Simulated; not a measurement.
# Ag5Pb2O6 (P-31m): from the first guess to the electronic structure, part 3 of 4

Aim: bring Ag5Pb2O6 (P-31m) to zero pressure, then compute its bands, density of states and charges.

DFT r²SCAN, scalar-relativistic, plane waves, PAW (the target; the first runs use scalar-relativistic PBE). Earlier steps stand in the parts before.

**4. Next volume: 15.469 Å³/atom, shape and atoms relaxed**

Contents of input.yaml:

```yaml
crystal:
  lattice:
    - [5.9992589449, 0.0, 0.0]
    - [-2.9996294724, 5.1955106502, 0.0]
    - [0.0, 0.0, 6.4517117932]
  atoms:
    - { symbol: Ag, position: [0.0, 0.0, 0.2357904475] }
    - { symbol: Ag, position: [0.0, 0.0, 0.7642095525] }
    - { symbol: Ag, position: [0.5, 0.0, 0.0] }
    - { symbol: Ag, position: [0.0, 0.5, 0.0] }
    - { symbol: Ag, position: [0.5, 0.5, 0.0] }
    - { symbol: Pb, position: [0.6666666667, 0.3333333333, 0.5] }
    - { symbol: Pb, position: [0.3333333333, 0.6666666667, 0.5] }
    - { symbol: O, position: [0.620244579, 0.0, 0.6915638144] }
    - { symbol: O, position: [0.0, 0.620244579, 0.6915638144] }
    - { symbol: O, position: [0.379755421, 0.379755421, 0.6915638144] }
    - { symbol: O, position: [0.0, 0.379755421, 0.3084361856] }
    - { symbol: O, position: [0.379755421, 0.0, 0.3084361856] }
    - { symbol: O, position: [0.620244579, 0.620244579, 0.3084361856] }
basis:
  ecutwfc: 500
  ecutrho_ratio: 4
kpoints:
  mp_grid: { grid: [6, 6, 6] }
hamiltonian:
  xc: r2scan
scf:
  occupations: { method: gaussian, width: 0.05 }
output:
  forces: true
  stress: true
  eigenvalues: true
relax:
  f_tol: 0.01
  max_steps: 40
  cell: { stress_tol: 0.1, fix: [volume] }
```

Started as:

```
> dft run input.yaml --threads 4 --pin off --max-ram 10240MiB --backend cpu --events-out ev --progress --plain --runs-dir out
```

Standard output:

```text
Warning: RAYON_NUM_THREADS=4 ignored (pool sized by the plan → 4); use --threads N
[... 11 set-up lines as earlier in the session ...]
Crystal: 13 atoms, lattice volume = 201.095 Å³
Basis set: ecut = 500 eV, 5051 PW (Γ), exchange–correlation on 180×180×192 points (64 copies of the dense FFT grid, shifted against one another)
Bands: 96, of which v1, the nominal top of the filled ones, is band 80 counted from 1 (79 counted from 0)
[... 2 set-up lines as earlier in the session ...]
k-points: 34 of 216
[... 13 set-up lines as earlier in the session ...]
SCF iter   1: F=—  HF=-65264.657736 eV  |F-HF|=—  |Δ(HF+E_count)|=         —  Δρ=1.05e-2  dr2=1.99e-1  dr2_τ=2.44e-1  ethr=1.77e-3  ⟨swp⟩=6.0  Hψ=12276  notcnv=0  defer=1
preconditioner: auto → LDOS  [metal: Δε(μ)=0.056 eV  Ē_g=13.260 eV  σ=0.050 eV  W_gap=0.46  n_scr=70 (ndim 8)  ℏωp=28.6 eV  f_vac=0.019  D(μ)=2.10/eV (n_scr^D=8)  β→1.0]
SCF iter   2: F=—  HF=-65264.782468 eV  |F-HF|=—  |Δ(HF+E_count)|=   1.25e-1  Δρ=9.35e-3  dr2=1.81e-1  dr2_τ=7.10e-3  ethr=1.25e-4  ⟨swp⟩=3.0  Hψ=6694  notcnv=0  defer=344
SCF iter   3: F=—  HF=-65264.729128 eV  |F-HF|=—  |Δ(HF+E_count)|=   5.33e-2  Δρ=2.57e-3  dr2=1.33e-2  dr2_τ=6.68e-4  ethr=1.14e-4  ⟨swp⟩=2.0  Hψ=5646  notcnv=0  defer=344
SCF iter   4: F=—  HF=-65264.725669 eV  |F-HF|=—  |Δ(HF+E_count)|=   3.46e-3  Δρ=6.13e-4  dr2=4.07e-4  dr2_τ=2.68e-5  ethr=8.37e-6  ⟨swp⟩=2.1  Hψ=4885  notcnv=0  defer=344
SCF iter   5: F=—  HF=-65264.725654 eV  |F-HF|=—  |Δ(HF+E_count)|=   1.53e-5  Δρ=1.58e-4  dr2=3.29e-5  dr2_τ=1.73e-6  ethr=2.56e-7  ⟨swp⟩=2.0  Hψ=4728  notcnv=0  defer=344
SCF iter   6: F=—  HF=-65264.725640 eV  |F-HF|=—  |Δ(HF+E_count)|=   1.39e-5  Δρ=1.10e-4  dr2=2.06e-5  dr2_τ=1.37e-6  ethr=2.07e-8  ⟨swp⟩=2.0  Hψ=5637  notcnv=0  defer=344
SCF iter   7: F=—  HF=-65264.725634 eV  |F-HF|=—  |Δ(HF+E_count)|=   5.53e-6  Δρ=1.47e-5  dr2=1.74e-7  dr2_τ=3.15e-8  ethr=1.29e-8  ⟨swp⟩=2.0  Hψ=5146  notcnv=0  defer=344
SCF iter   8: F=-65264.725634 eV  HF=-65264.725635 eV  |F-HF|=9.26e-9  |Δ(HF+E_count)|=   2.77e-8  Δρ=3.33e-6  dr2=1.85e-8  dr2_τ=2.03e-9  ethr=6.29e-11  ⟨swp⟩=11.1  Hψ=16415  notcnv=0
SCF 1 converged in 8 iterations: F = -65264.725634 eV  dr2 = 1.85e-8
relax step   1: F+E_penalty+E_count = -65264.72563450 eV  Δ(F+E_penalty+E_count) = +0.000e0 eV  max|allowed force component| = 5.413e-2 eV/Å  Δτ_max = 0.0000 Å  P = -1.127 GPa  Ω = 201.095 Å³  fix = [volume]  reactions: volume -1.127 GPa  (8 SCF iters, dr2 threshold 1.00e-7 eV, accepted)
Basis set: ecut = 500 eV, 5063 PW (Γ), exchange–correlation on 180×180×192 points (64 copies of the dense FFT grid, shifted against one another)
[... 2 set-up lines as earlier in the session ...]
iter 1 solved again at ethr=1.60e-5 eV; its pass at ethr=3.10e-3 eV (dr2=2.54e-2 eV) is discarded
SCF iter   1: F=—  HF=-65264.604922 eV  |F-HF|=—  |Δ(HF+E_count)|=         —  Δρ=2.65e-3  dr2=2.68e-2  dr2_τ=2.66e-1  ethr=1.60e-5  ⟨swp⟩=2.2  Hψ=12690  notcnv=0
preconditioner: auto → LDOS  [insulator: Δε(μ)=0.069 eV  Ē_g=13.172 eV  σ=0.050 eV  W_gap=0.51  n_scr=70 (ndim 8)  ℏωp=28.6 eV  f_vac=0.021  D(μ)=2.00/eV (n_scr^D=8)  ε∞_Penn≈5.7  β→1.0]
SCF iter   2: F=—  HF=-65264.746304 eV  |F-HF|=—  |Δ(HF+E_count)|=   1.41e-1  Δρ=3.17e-3  dr2=5.58e-2  dr2_τ=1.19e-3  ethr=1.60e-5  ⟨swp⟩=3.0  Hψ=7098  notcnv=0
SCF iter   3: F=—  HF=-65264.731805 eV  |F-HF|=—  |Δ(HF+E_count)|=   1.45e-2  Δρ=1.16e-3  dr2=7.46e-3  dr2_τ=5.71e-5  ethr=1.60e-5  ⟨swp⟩=2.0  Hψ=4829  notcnv=0
SCF iter   4: F=—  HF=-65264.730098 eV  |F-HF|=—  |Δ(HF+E_count)|=   1.71e-3  Δρ=3.27e-4  dr2=2.73e-4  dr2_τ=6.79e-6  ethr=4.69e-6  ⟨swp⟩=2.0  Hψ=4245  notcnv=0
SCF iter   5: F=—  HF=-65264.730017 eV  |F-HF|=—  |Δ(HF+E_count)|=   8.14e-5  Δρ=1.56e-4  dr2=3.47e-5  dr2_τ=3.52e-6  ethr=1.71e-7  ⟨swp⟩=2.0  Hψ=5858  notcnv=0
SCF iter   6: F=—  HF=-65264.730008 eV  |F-HF|=—  |Δ(HF+E_count)|=   9.35e-6  Δρ=4.17e-5  dr2=4.12e-6  dr2_τ=4.30e-8  ethr=2.18e-8  ⟨swp⟩=2.0  Hψ=5490  notcnv=0
SCF iter   7: F=-65264.730006 eV  HF=-65264.730006 eV  |F-HF|=1.03e-7  |Δ(HF+E_count)|=   1.23e-6  Δρ=8.23e-6  dr2=1.37e-7  dr2_τ=5.53e-9  ethr=4.01e-10  ⟨swp⟩=5.3  Hψ=16431  notcnv=0
SCF 2 converged in 7 iterations: F = -65264.730006 eV  dr2 = 1.37e-7
relax step   2: F+E_penalty+E_count = -65264.73000617 eV  Δ(F+E_penalty+E_count) = -4.372e-3 eV  max|allowed force component| = 5.829e-2 eV/Å  Δτ_max = 0.0301 Å  P = -1.370 GPa  Ω = 201.095 Å³  energy of the carried Pulay correction = -1.524e-17 eV  fix = [volume]  reactions: volume -1.370 GPa  (7 SCF iters, dr2 threshold 6.38e-7 eV, accepted)
iter 1 solved again at ethr=9.05e-6 eV; its pass at ethr=3.10e-3 eV (dr2=1.44e-2 eV) is discarded
SCF iter   1: F=—  HF=-65264.670095 eV  |F-HF|=—  |Δ(HF+E_count)|=         —  Δρ=1.96e-3  dr2=1.52e-2  dr2_τ=1.32e-1  ethr=9.05e-6  ⟨swp⟩=2.0  Hψ=10432  notcnv=0
preconditioner: auto → LDOS  [insulator: Δε(μ)=0.075 eV  Ē_g=13.177 eV  σ=0.050 eV  W_gap=0.54  n_scr=70 (ndim 8)  ℏωp=28.6 eV  f_vac=0.023  D(μ)=2.02/eV (n_scr^D=8)  ε∞_Penn≈5.7  β→1.0]
SCF iter   2: F=—  HF=-65264.739871 eV  |F-HF|=—  |Δ(HF+E_count)|=   6.98e-2  Δρ=2.35e-3  dr2=2.95e-2  dr2_τ=6.58e-4  ethr=9.05e-6  ⟨swp⟩=2.6  Hψ=6650  notcnv=0
SCF iter   3: F=—  HF=-65264.732198 eV  |F-HF|=—  |Δ(HF+E_count)|=   7.67e-3  Δρ=8.22e-4  dr2=3.58e-3  dr2_τ=2.97e-5  ethr=9.05e-6  ⟨swp⟩=2.0  Hψ=4411  notcnv=0
SCF iter   4: F=—  HF=-65264.731373 eV  |F-HF|=—  |Δ(HF+E_count)|=   8.25e-4  Δρ=2.19e-4  dr2=1.15e-4  dr2_τ=3.32e-6  ethr=2.25e-6  ⟨swp⟩=2.0  Hψ=4301  notcnv=0
SCF iter   5: F=—  HF=-65264.731325 eV  |F-HF|=—  |Δ(HF+E_count)|=   4.81e-5  Δρ=1.03e-4  dr2=1.53e-5  dr2_τ=1.65e-6  ethr=7.24e-8  ⟨swp⟩=2.0  Hψ=5857  notcnv=0
SCF iter   6: F=—  HF=-65264.731321 eV  |F-HF|=—  |Δ(HF+E_count)|=   4.53e-6  Δρ=2.07e-5  dr2=8.28e-7  dr2_τ=1.44e-8  ethr=9.61e-9  ⟨swp⟩=2.0  Hψ=5492  notcnv=0
SCF iter   7: F=-65264.731321 eV  HF=-65264.731321 eV  |F-HF|=4.69e-8  |Δ(HF+E_count)|=   2.26e-7  Δρ=5.48e-6  dr2=5.56e-8  dr2_τ=3.64e-9  ethr=1.34e-10  ⟨swp⟩=7.1  Hψ=13970  notcnv=0
SCF 3 converged in 7 iterations: F = -65264.731321 eV  dr2 = 5.56e-8
relax step   3: F+E_penalty+E_count = -65264.73132053 eV  Δ(F+E_penalty+E_count) = -1.314e-3 eV  max|allowed force component| = 1.991e-2 eV/Å  Δτ_max = 0.0212 Å  P = -1.478 GPa  Ω = 201.095 Å³  energy of the carried Pulay correction = +3.047e-17 eV  fix = [volume]  reactions: volume -1.478 GPa  (7 SCF iters, dr2 threshold 2.12e-7 eV, accepted)
[... 10 lines left out ...]
relax step   4: F+E_penalty+E_count = -65264.73151990 eV  Δ(F+E_penalty+E_count) = -1.994e-4 eV  max|allowed force component| = 5.044e-3 eV/Å  Δτ_max = 0.0030 Å  P = -1.481 GPa  Ω = 201.095 Å³  energy of the carried Pulay correction = +6.095e-17 eV  fix = [volume]  reactions: volume -1.481 GPa  (7 SCF iters, dr2 threshold 2.48e-8 eV, accepted)
[... 1 set-up line as earlier in the session ...]
iter 1 solved again at ethr=5.11e-8 eV; its pass at ethr=3.10e-3 eV (dr2=8.13e-5 eV) is discarded
SCF iter   1: F=—  HF=-65264.731538 eV  |F-HF|=—  |Δ(HF+E_count)|=         —  Δρ=6.99e-5  dr2=2.04e-7  dr2_τ=3.11e-7  ethr=5.11e-8  ⟨swp⟩=4.1  Hψ=21759  notcnv=0
preconditioner: auto → LDOS  [insulator: Δε(μ)=0.072 eV  Ē_g=13.179 eV  σ=0.050 eV  W_gap=0.52  n_scr=70 (ndim 8)  ℏωp=28.6 eV  f_vac=0.023  D(μ)=1.99/eV (n_scr^D=8)  ε∞_Penn≈5.7  β→1.0]
SCF iter   2: F=—  HF=-65264.731548 eV  |F-HF|=—  |Δ(HF+E_count)|=   9.32e-6  Δρ=2.79e-6  dr2=1.21e-8  dr2_τ=7.25e-10  ethr=1.28e-10  ⟨swp⟩=3.0  Hψ=6512  notcnv=0
SCF iter   3: F=—  HF=-65264.731548 eV  |F-HF|=—  |Δ(HF+E_count)|=   1.70e-9  Δρ=2.79e-6  dr2=1.33e-8  dr2_τ=7.68e-10  ethr=7.61e-12  ⟨swp⟩=2.1  Hψ=5881  notcnv=0
SCF iter   4: F=-65264.731548 eV  HF=-65264.731548 eV  |F-HF|=2.26e-10  |Δ(HF+E_count)|=   3.64e-9  Δρ=3.37e-7  dr2=2.46e-10  dr2_τ=1.35e-11  ethr=1.00e-12  ⟨swp⟩=5.0  Hψ=15079  notcnv=0
SCF 5 converged in 4 iterations: F = -65264.731548 eV  dr2 = 2.46e-10
relax step   5: F+E_penalty+E_count = -65264.73154781 eV  Δ(F+E_penalty+E_count) = -2.791e-5 eV  max|allowed force component| = 5.057e-3 eV/Å  Δτ_max = 0.0000 Å  P = -1.481 GPa  Ω = 201.095 Å³  fix = [volume]  reactions: volume -1.481 GPa  stress off target by 2.86e-3 GPa on what of the cell is left free  SCF on the basis re-selected at this cell (its energy is not comparable with the rows above)  (4 SCF iters)
basis re-selected at this cell: Δ(F+E_penalty+E_count) = -2.791e-5 eV, ΔP = -0.000 GPa vs the last step (what re-selecting the basis moved, of the pressure what is left beyond the Pulay correction that the steps carried, after the strain that the cell walked since its last selection, with what the two solves' SCF thresholds leave and, on support functions, any second-order correction that the steps lacked; it is no measure of the basis error at this ecutwfc). This SCF's stress stands 2.86e-3 GPa from its target on what of the cell is left free (relax.cell.stress_tol is 1.00e-1 GPa) and its largest allowed force component is 5.06e-3 eV/Å (relax.f_tol is 1.00e-2 eV/Å): within both
SCF converged after 4 iterations
Free energy (F): -65264.731548 eV
Harris-Foulkes:  -65264.731548 eV  (|F-HF|=2.26e-10)
Internal energy: -65264.729058 eV  (E = F + TS)
E sigma→0 (E₀):  -65264.730303 eV
Entropy (-TS):   -0.002490 eV (-0.192 meV/atom)
Fermi energy:    11.577044 eV
--- Per-component energies (eV) ---
  E_band       = -1740.264258
  E_kinetic    = 4265.953736
  E_local      = -17432.303322  (includes V_loc(G=0)·N_el)
  E_nonlocal   = 1413.963953
  E_hartree    = 7577.657425
  E_xc         = -1732.170255
  E_vxc        = -2214.684000  (∫ρ·V_xc dr)
  E_paw        = -41463.869498  (= ΣΔE_a)
  E_vpaw       = -3083.012249  (= ΣTr[D̂ρ^β])
  E_aug_tail   = 0.005978  (compensation charges beyond the density's cutoff)
  E_vtau       = 154.497752  (kinetic-family band-sum trace: ∫τ·v_τ [+ j·A + Jᵃ·Aᵃ] dr)
  E_ewald      = -17893.159879
  E_core_change = -0.807194  (= ΣΔE_core)
  E_smearing   = -0.002490  (= −TS)
  E_closure    = 0.000000  (closes the sum)
  Σ components = -65264.731548   (vs F -65264.731548, Δ=0.00e0)
--- Forces (eV/Å), atoms counted from 1 ---
  atom   1  Ag    -0.00000000    -0.00000000    -0.00290752
  atom   2  Ag     0.00000000     0.00000000     0.00290752
  atom   3  Ag     0.00000000     0.00000000     0.00000000
  atom   4  Ag     0.00000000    -0.00000000     0.00000000
  atom   5  Ag     0.00000000     0.00000000     0.00000000
  atom   6  Pb     0.00000000     0.00000000    -0.00000000
  atom   7  Pb     0.00000000     0.00000000     0.00000000
  atom   8  O     -0.00505663     0.00000000    -0.00091575
  atom   9  O      0.00252831    -0.00437917    -0.00091575
  atom  10  O      0.00252831     0.00437917    -0.00091575
  atom  11  O     -0.00252831     0.00437917     0.00091575
  atom  12  O      0.00505663    -0.00000000     0.00091575
  atom  13  O     -0.00252831    -0.00437917     0.00091575
  max |Σ_I F_I| component: 8.67e-18 eV/Å
--- Stress (GPa, compression-positive) ---
       -1.482567      -0.000000      -0.000000
       -0.000000      -1.482567      -0.000000
       -0.000000      -0.000000      -1.478273
  P = ⅓ Tr σ = -1.4811 GPa (-14.811 kbar)
--- Band table (eV; the first three rows and the last of 34) ---
  k-point 0: bands = ["-82.6115", "-82.6063", "-82.6063", "-81.8884", "-81.8862", "-45.3079", "-45.2656", "-45.2656", "-45.2454", "-45.2345", "-45.2345", "-45.2094", "-45.2094", "-45.2028", "-44.6499", "-44.6130", "-44.5050", "-44.5050", "-44.5021", "-44.5021", "-8.9089", "-8.5541", "-8.5541", "-8.4265", "-8.4265", "-7.9942", "-5.8836", "-5.8174", "-5.8174", "-5.7781", "-5.7781", "-5.7403", "-5.5419", "-5.5419", "-4.8293", "-4.8293", "2.2978", "3.0209", "5.0405", "5.0405", "5.1214", "5.7736", "6.0441", "6.0883", "6.0883", "6.3304", "6.3304", "6.3500", "6.3500", "7.0417", "7.0479", "7.0784", "7.0784", "7.2310", "7.2310", "7.5958", "7.5958", "7.6097", "7.6973", "7.6973", "7.7682", "7.8745", "7.8892", "7.8892", "7.9914", "8.2272", "8.2272", "8.5316", "8.6264", "8.6264", "8.8142", "8.8142", "9.2312", "9.3359", "9.3359", "9.5738", "9.9222", "9.9222", "10.2755", "10.2755", "12.4060", "13.9531", "14.2897", "14.6900", "15.8286", "15.8286", "16.1293", "16.2605", "17.2395", "17.2395", "18.4669", "18.8654", "18.8654", "19.4442", "19.4442", "19.9042"]
  k-point 1: bands = ["-82.6115", "-82.6063", "-82.6063", "-81.8884", "-81.8862", "-45.3079", "-45.2656", "-45.2656", "-45.2454", "-45.2345", "-45.2345", "-45.2094", "-45.2094", "-45.2028", "-44.6492", "-44.6137", "-44.5050", "-44.5050", "-44.5022", "-44.5022", "-8.8864", "-8.5805", "-8.5805", "-8.3974", "-8.3974", "-8.0245", "-5.8822", "-5.8173", "-5.8173", "-5.7782", "-5.7782", "-5.7405", "-5.5353", "-5.5353", "-4.8423", "-4.8423", "2.2731", "3.1186", "5.1324", "5.1324", "5.2615", "5.7986", "5.8954", "5.8954", "6.0444", "6.1980", "6.1980", "6.6475", "6.7227", "6.7227", "7.0446", "7.0446", "7.1355", "7.1871", "7.1871", "7.4876", "7.4876", "7.6269", "7.6775", "7.7032", "7.7032", "7.7788", "7.9357", "7.9357", "8.0068", "8.1823", "8.1823", "8.4483", "8.4483", "8.5182", "8.9873", "8.9873", "9.1215", "9.4222", "9.4222", "9.8788", "9.9095", "9.9095", "10.2830", "10.2830", "12.6102", "13.5019", "14.6129", "14.6932", "15.7544", "15.7544", "16.1053", "16.2776", "17.2699", "17.2699", "18.7984", "18.7984", "18.8764", "19.3170", "19.3170", "20.0319"]
  k-point 2: bands = ["-82.6115", "-82.6063", "-82.6063", "-81.8883", "-81.8863", "-45.3079", "-45.2656", "-45.2656", "-45.2455", "-45.2345", "-45.2345", "-45.2094", "-45.2094", "-45.2028", "-44.6476", "-44.6154", "-44.5049", "-44.5049", "-44.5023", "-44.5023", "-8.8361", "-8.6168", "-8.6168", "-8.3557", "-8.3557", "-8.0900", "-5.8797", "-5.8172", "-5.8172", "-5.7784", "-5.7784", "-5.7408", "-5.5213", "-5.5213", "-4.8690", "-4.8690", "2.2267", "3.3453", "5.3314", "5.3314", "5.6137", "5.7540", "5.7540", "5.8313", "6.0418", "6.1431", "6.1684", "6.1684", "6.6467", "6.6467", "7.0642", "7.0642", "7.1464", "7.1464", "7.1806", "7.2889", "7.4430", "7.5214", "7.5214", "7.7001", "7.7001", "7.7195", "8.0240", "8.0240", "8.1449", "8.1449", "8.1717", "8.3678", "8.3678", "8.5063", "8.9431", "8.9431", "8.9629", "9.5483", "9.5483", "9.8848", "9.8848", "10.3699", "10.3699", "10.4017", "12.9926", "13.0428", "14.4099", "15.0135", "15.6107", "15.6107", "15.9976", "16.5482", "17.3496", "17.3496", "18.5644", "18.5644", "19.1927", "19.1927", "19.6184", "20.2963"]
  k-point 33: bands = ["-82.6089", "-82.6089", "-82.6063", "-81.8884", "-81.8862", "-45.2770", "-45.2770", "-45.2536", "-45.2463", "-45.2463", "-45.2414", "-45.2144", "-45.2096", "-45.2096", "-44.6491", "-44.6137", "-44.5051", "-44.5051", "-44.5021", "-44.5021", "-8.8235", "-8.6610", "-8.6610", "-8.2735", "-8.2735", "-8.0903", "-5.9208", "-5.8628", "-5.8465", "-5.8465", "-5.7395", "-5.7395", "-5.6819", "-5.2213", "-5.2213", "-4.6359", "2.7478", "2.7478", "5.2302", "5.2302", "5.2923", "5.8367", "5.8367", "6.0164", "6.3585", "6.3585", "6.3806", "6.4990", "6.7701", "6.7701", "6.7832", "6.8946", "6.8946", "7.0174", "7.0174", "7.1362", "7.3313", "7.6255", "7.6255", "7.8186", "7.8186", "7.9481", "7.9621", "8.0107", "8.0107", "8.2168", "8.4140", "8.4140", "8.6053", "8.6053", "8.8095", "8.8095", "9.0576", "9.2952", "9.4433", "9.4433", "9.8964", "9.8964", "10.1379", "12.1803", "12.2456", "12.2456", "13.6182", "13.6182", "15.3973", "17.2745", "17.2745", "17.3836", "17.8575", "17.8575", "17.9880", "18.7275", "18.7275", "19.8539", "20.4264", "20.4264"]
--- Relaxed structure (4 steps of the walk, 4 accepted, 1 SCFs on fresh bases) ---
  F+E_penalty+E_count = -65264.73154781 eV   max|allowed force component| = 5.057e-3 eV/Å   (the final SCF, on the basis selected at the relaxed cell)
  cell:  # Å, volume = 201.0948 Å³
    - [5.985825021301866, -2.880284865081507e-11, -4.3151589670119245e-19]
    - [-2.992912510625989, 5.1838765310703465, 8.630317934023853e-19]
    - [-4.640600156181505e-19, 8.037755248207756e-19, 6.480703306127761]
  atoms:
    - { symbol: Ag, position: [-8.026176128678484e-21, -5.317273510144375e-19, 0.2283096289163275] }
    - { symbol: Ag, position: [-8.026176128678538e-21, 4.996226464994561e-19, 0.7716903710836726] }
    - { symbol: Ag, position: [0.49999999999999994, -1.6052352189425368e-20, 4.136584883518047e-20] }
    - { symbol: Ag, position: [2.7755575615628914e-17, 0.5, 4.1365848835180557e-20] }
    - { symbol: Ag, position: [0.5, 0.5, 4.136584883518049e-20] }
    - { symbol: Pb, position: [0.6666666666666667, 0.3333333333333333, 0.5] }
    - { symbol: Pb, position: [0.33333333333333337, 0.6666666666666667, 0.5] }
    - { symbol: O, position: [0.6213398585993081, -6.985495796396292e-20, 0.6914787256125609] }
    - { symbol: O, position: [-8.583623061262325e-36, 0.6213398585993082, 0.6914787256125609] }
    - { symbol: O, position: [0.3786601414006917, 0.3786601414006917, 0.6914787256125609] }
    - { symbol: O, position: [8.326672684688674e-17, 0.37866014140069176, 0.3085212743874394] }
    - { symbol: O, position: [0.37866014140069176, 3.775025309876679e-20, 0.3085212743874394] }
    - { symbol: O, position: [0.6213398585993082, 0.6213398585993082, 0.3085212743874394] }
```

Wall time 1.8 min (4 threads of Arm Neoverse V1, shared host); peak memory 1.6 GiB.

The steps of the relaxation:

| step | energy from step 1 (meV/atom) | largest force component (eV/Å) | pressure (GPa) | volume (Å³/atom) |
| --- | --- | --- | --- | --- |
| 1 | 0.0 | 0.054 | -1.13 | 15.469 |
| 2 | -0.3 | 0.058 | -1.37 | 15.469 |
| 3 | -0.4 | 0.020 | -1.48 | 15.469 |
| 4 | -0.5 | 0.005 | -1.48 | 15.469 |
| 5 | -0.5 | 0.005 | -1.48 | 15.469 |

Step 1 is the start. Step 5 repeats the geometry before it on a plane-wave basis chosen anew for the final cell, which leaves the energy as it was. The run keeps the 12 symmetry operations that it found, so it can't reach a distortion that breaks them.

Result: volume 15.469 Å³/atom, pressure -1.48 GPa, a metal on this mesh.

[end of part 3 of 4]
